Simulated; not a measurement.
**BN: a test of stability by relaxation**

Aim: for BN, break the symmetry and see whether a relaxation comes back.

Program: an electronic-structure code. Level of theory: DFT PBE, scalar-relativistic, plane waves, PAW. These are calculated values, not measurements.

2 further runs of the same task are left out: 2 set aside as unsound or not needed.

### Step 1. The structure to begin with

Symmetry: P6_3mc, No. 186, hexagonal system. Conventional cell: a = 2.555 Å, b = 2.555 Å, c = 4.225 Å, α = 90.00°, β = 90.00°, γ = 120.00°. Around B (site symmetry 3m) lie 4 N at 1.57 to 1.58 Å. N (site symmetry 3m) has 4 B at 1.57 to 1.58 Å as nearest neighbours.

As a file:

```cif
data_structure
_symmetry_space_group_name_H-M 'P 1'
_symmetry_Int_Tables_number 1
_cell_length_a 2.5546
_cell_length_b 4.2245
_cell_length_c 4.4247
_cell_angle_alpha 90.000
_cell_angle_beta 90.000
_cell_angle_gamma 90.000
_cell_volume 47.75
loop_
_atom_site_label
_atom_site_type_symbol
_atom_site_fract_x
_atom_site_fract_y
_atom_site_fract_z
_atom_site_occupancy
B1 B 0.00000 0.00019 0.33333 1
B2 B 0.50000 0.00019 0.83333 1
B3 B 0.50000 0.50019 0.16667 1
B4 B 0.00000 0.50019 0.66667 1
N1 N 0.00000 0.37481 0.33333 1
N2 N 0.50000 0.37481 0.83333 1
N3 N 0.50000 0.87481 0.16667 1
N4 N 0.00000 0.87481 0.66667 1
```

It goes back to an entry of the Materials Project, which need not be the stable form.

It is built from the cell relaxed beforehand with the same method (5.97 Å³/atom).

### Step 2. The reference: the undisturbed cell on the scan's mesh

Contents of input.yaml:

```yaml
crystal:
  lattice:
    - [-2.5545800962, 0.0, 0.0]
    - [0.0, 0.0, -4.2245145363]
    - [1.0e-10, -4.4246625186, 0.0]
  atoms:
    - { symbol: B, position: [0.0, 0.0001941452, 0.3333333333] }
    - { symbol: B, position: [0.5, 0.0001941452, 0.8333333333] }
    - { symbol: B, position: [0.5, 0.5001941452, 0.1666666667] }
    - { symbol: B, position: [0.0, 0.5001941452, 0.6666666667] }
    - { symbol: "N", position: [0.0, 0.3748058548, 0.3333333333] }
    - { symbol: "N", position: [0.5, 0.3748058548, 0.8333333333] }
    - { symbol: "N", position: [0.5, 0.8748058548, 0.1666666667] }
    - { symbol: "N", position: [0.0, 0.8748058548, 0.6666666667] }
basis:
  ecutwfc: 420
kpoints:
  mp_grid: { grid: [8, 6, 6] }
hamiltonian:
  xc: pbe
scf:
  occupations: { method: gaussian, width: 0.05 }
output:
  forces: true
  stress: true
  eigenvalues: true
  write_density: true
  write_potential: true
  elf: true
  volumetric_format: npy
```

On the command line:

```sh
dft run input.yaml --threads 1 --pin off --max-ram 2560MiB --backend cpu --events-out ev --progress --plain --runs-dir out
```

What it wrote (excerpt; [...] marks lines left out):

```text
Warning: RAYON_NUM_THREADS=1 ignored (pool sized by the plan → 1); use --threads N
[...]
Pseudopotentials: kind: paw
Pseudopotential: B, paw, valence charge 3, recommended cutoff 420 eV (normal), B.paw
Pseudopotential: N, paw, valence charge 5, recommended cutoff 420 eV (normal), N.paw
Functional definition: PBE
[...]
Crystal: 8 atoms, lattice volume = 47.750 Å³
Basis set: ecut = 420 eV, 937 PW (Γ), exchange–correlation on 36×60×60 points (8 copies of the dense FFT grid, shifted against one another)
Bands: 24, of which v1, the nominal top of the filled ones, is band 16 counted from 1 (15 counted from 0)
Symmetry: 8 space group operations
Space group: P63mc (ITA 186), of the structure as read, at distance tolerance 3.6e-5 Å
k-points: 80 of 288 (time reversal used)
[...]
SCF iter   1: F=—  HF=-2168.964849 eV  |F-HF|=—  |Δ(HF+E_count)|=         —  Δρ=2.79e-3  dr2=1.97e-3  ethr=1.77e-3  ⟨swp⟩=5.9  Hψ=9054  notcnv=0  defer=10
[...]
SCF iter   6: F=-2168.965656 eV  HF=-2168.965656 eV  |F-HF|=1.85e-9  |Δ(HF+E_count)|=   3.06e-7  Δρ=2.17e-6  dr2=7.98e-10  ethr=3.13e-10  ⟨swp⟩=11.0  Hψ=12275  notcnv=0
[...]
SCF converged after 6 iterations
Free energy (F): -2168.965656 eV
[...]
E sigma→0 (E₀):  -2168.965656 eV
Fermi energy:    13.816480 eV
[...]
--- Forces (eV/Å), atoms counted from 1 ---
  atom   1  B     -0.00000000     0.00020318     0.00116495
  atom   2  B     -0.00000000     0.00020318     0.00116495
  atom   3  B      0.00000000    -0.00020318     0.00116495
  atom   4  B      0.00000000    -0.00020318     0.00116495
  atom   5  N     -0.00000000     0.00017662    -0.00116741
  atom   6  N     -0.00000000     0.00017662    -0.00116741
  atom   7  N      0.00000000    -0.00017662    -0.00116741
  atom   8  N      0.00000000    -0.00017662    -0.00116741
[...]
--- Stress (GPa, compression-positive) ---
       -0.022431       0.000000       0.000000
        0.000000      -0.023268       0.000000
        0.000000       0.000000       0.007463
  P = ⅓ Tr σ = -0.0127 GPa (-0.127 kbar)
--- Band table (eV; the first three rows and the last of 80) ---
  k-point 0: bands = ["-9.1215", "-5.0744", "-5.0122", "-3.7980", "0.3462", "1.7490", "3.4257", "4.3148", "6.2304", "6.8083", "9.0625", "9.0625", "9.0726", "10.9045", "11.1648", "11.1648", "17.8530", "19.1155", "19.5096", "19.5096", "19.7235", "20.5620", "21.7362", "21.7716"]
[...]
```

It took 12 s on 1 thread of Arm Neoverse V2, shared host; peak memory 0.36 GiB.

Density in a lattice plane of the grid's cell (edges 4.22 and 4.42 Å, at 0.500 of the third edge), which holds B and N.

Ten even steps from ' ' (0.07 e/Å³) to '@' (3.67 e/Å³):
```
::........::--==****++--..          ..::::::
......::::--++%%@@@@##==::            ......
  ....::--==##@@@@@@%%++::            ......
  ....::--==##@@@@@@%%==::            ......
........::--==**####**--..            ......
............::--====--::..            ......
            ............                    
                                            
                                            
                                            
                                            
                                            
..                                ..........
::..            ..................::--====--
--..            ..............::--==**####**
==::            ......  ....::--==##@@@@@@%%
++::            ......  ....::--==##@@@@@@%%
==::            ............::::--++%%@@@@##
--..          ..::::::::........::--==****++
::....    ....::------::....    ....::------
```
Columns run along the first of these edges and rows up along the second, over one cell in 22 and 20 even steps from the bottom left corner. Atoms in the plane (fractional): B at (0.00, 0.83), B at (0.50, 0.17), N at (0.37, 0.83), N at (0.87, 0.17).

ELF in the same plane.

Ten even steps from '0' (0.01) to '9' (0.91):
```
6435788889997411246898
1137998645787410024543
0039998302577410012210
0038998412677410012210
1137898656787310013332
3234677778876300012344
3222345667654100011233
1110012233321000000112
0000000000100000000000
0000000000000000000000
0000000000000000000001
2100000011211100122333
5410001123332223456676
7630001234432346777788
8731001333211378986567
7741001221000389984126
7741001221000399983025
8741002454311379986457
9741124689864357888899
9742357899997423578999
```
Columns run along the first of these edges and rows up along the second, over one cell in 22 and 20 even steps from the bottom left corner. Atoms in the plane (fractional): B at (0.00, 0.83), B at (0.50, 0.17), N at (0.37, 0.83), N at (0.87, 0.17).

Both are smooth fields of the valence electrons: close to the nuclei they are not physical.

Outside the cores ELF peaks at 0.92 on the B–N line, 0.8 Å from B.

The cell is repeated 2 times, 8 atoms in all. The reference gives a free energy of -2168.9657 eV, pressure -0.01 GPa, largest force 0.001 eV/Å and gap on the mesh 5.30 eV.

### Step 3. The disturbance

Atom 2 moved 0.75 Å. Displacements in the unstrained cell, with the mean shift removed:

| atom | ux (Å) | uy (Å) | uz (Å) |
| --- | --- | --- | --- |
| B1 | 0.070 | 0.063 | 0.003 |
| B2 | -0.487 | -0.440 | -0.018 |
| B3 | 0.070 | 0.063 | 0.003 |
| B4 | 0.070 | 0.063 | 0.003 |
| N5 | 0.070 | 0.063 | 0.003 |
| N6 | 0.070 | 0.063 | 0.003 |
| N7 | 0.070 | 0.063 | 0.003 |
| N8 | 0.070 | 0.063 | 0.003 |

### Step 4. The disturbed cell, one point

Contents of input.yaml:

```yaml
crystal:
  lattice:
    - [-2.5545800962, 0.0, 0.0]
    - [0.0, 0.0, -4.2245145363]
    - [1.0e-10, -4.4246625186, 0.0]
  atoms:
    - { symbol: B, position: [-0.0272296499, -0.0004094407, 0.3191400122] }
    - { symbol: B, position: [0.6906075496, 0.0044192464, 0.9326865808] }
    - { symbol: B, position: [0.4727703501, 0.4995905593, 0.1524733456] }
    - { symbol: B, position: [-0.0272296499, 0.4995905593, 0.6524733456] }
    - { symbol: "N", position: [-0.0272296499, 0.3742022689, 0.3191400122] }
    - { symbol: "N", position: [0.4727703501, 0.3742022689, 0.8191400122] }
    - { symbol: "N", position: [0.4727703501, 0.8742022689, 0.1524733456] }
    - { symbol: "N", position: [-0.0272296499, 0.8742022689, 0.6524733456] }
basis:
  ecutwfc: 420
kpoints:
  mp_grid: { grid: [8, 6, 6] }
hamiltonian:
  xc: pbe
scf:
  occupations: { method: gaussian, width: 0.05 }
output:
  forces: true
  stress: true
  eigenvalues: true
```

On the command line:

```sh
dft run input.yaml --threads 1 --pin off --max-ram 2560MiB --backend cpu --events-out ev --progress --plain --runs-dir out
```

What it wrote (excerpt; [...] marks lines left out):

```text
Warning: RAYON_NUM_THREADS=1 ignored (pool sized by the plan → 1); use --threads N
[...]
[... 4 set-up lines as earlier in the session ...]
[...]
Crystal: 8 atoms, lattice volume = 47.750 Å³
Basis set: ecut = 420 eV, 937 PW (Γ), exchange–correlation on 36×60×60 points (8 copies of the dense FFT grid, shifted against one another)
Bands: 24, of which v1, the nominal top of the filled ones, is band 16 counted from 1 (15 counted from 0)
Symmetry: 1 space group operations
Space group: P1 (ITA 1), of the structure as read, at distance tolerance 3.6e-5 Å
k-points: 148 of 288 (time reversal used)
[...]
SCF converged after 6 iterations
Free energy (F): -2163.859660 eV
[...]
E sigma→0 (E₀):  -2163.859660 eV
Fermi energy:    13.620707 eV
[...]
--- Forces (eV/Å), atoms counted from 1 ---
  atom   1  B     -0.97002301    -5.39946352    -0.85158703
  atom   2  B     -1.26906306    16.60111975    -5.24360085
  atom   3  B     -0.00014932     0.68008999     0.48084398
  atom   4  B      0.19696145    -0.67920645    -0.80542581
  atom   5  N     -0.05379088     0.47671425    -0.34224365
  atom   6  N     -2.29058675    -2.57711496     0.17276517
  atom   7  N      2.98511813    -8.51412874     5.00513588
  atom   8  N      1.40151788    -0.58798364     1.58406083
[...]
--- Stress (GPa, compression-positive) ---
       28.572721       2.168377      17.627704
        2.168389      18.099297      -7.986726
       17.627694      -7.986703      12.204134
  P = ⅓ Tr σ = 19.6254 GPa (196.254 kbar)
--- Band table (eV; the first three rows and the last of 148) ---
[... band rows left out ...]
[...]
```

It took 18 s on 1 thread of Arm Neoverse V2, shared host; peak memory 0.41 GiB.

(Part 1 of 2 ends here.)
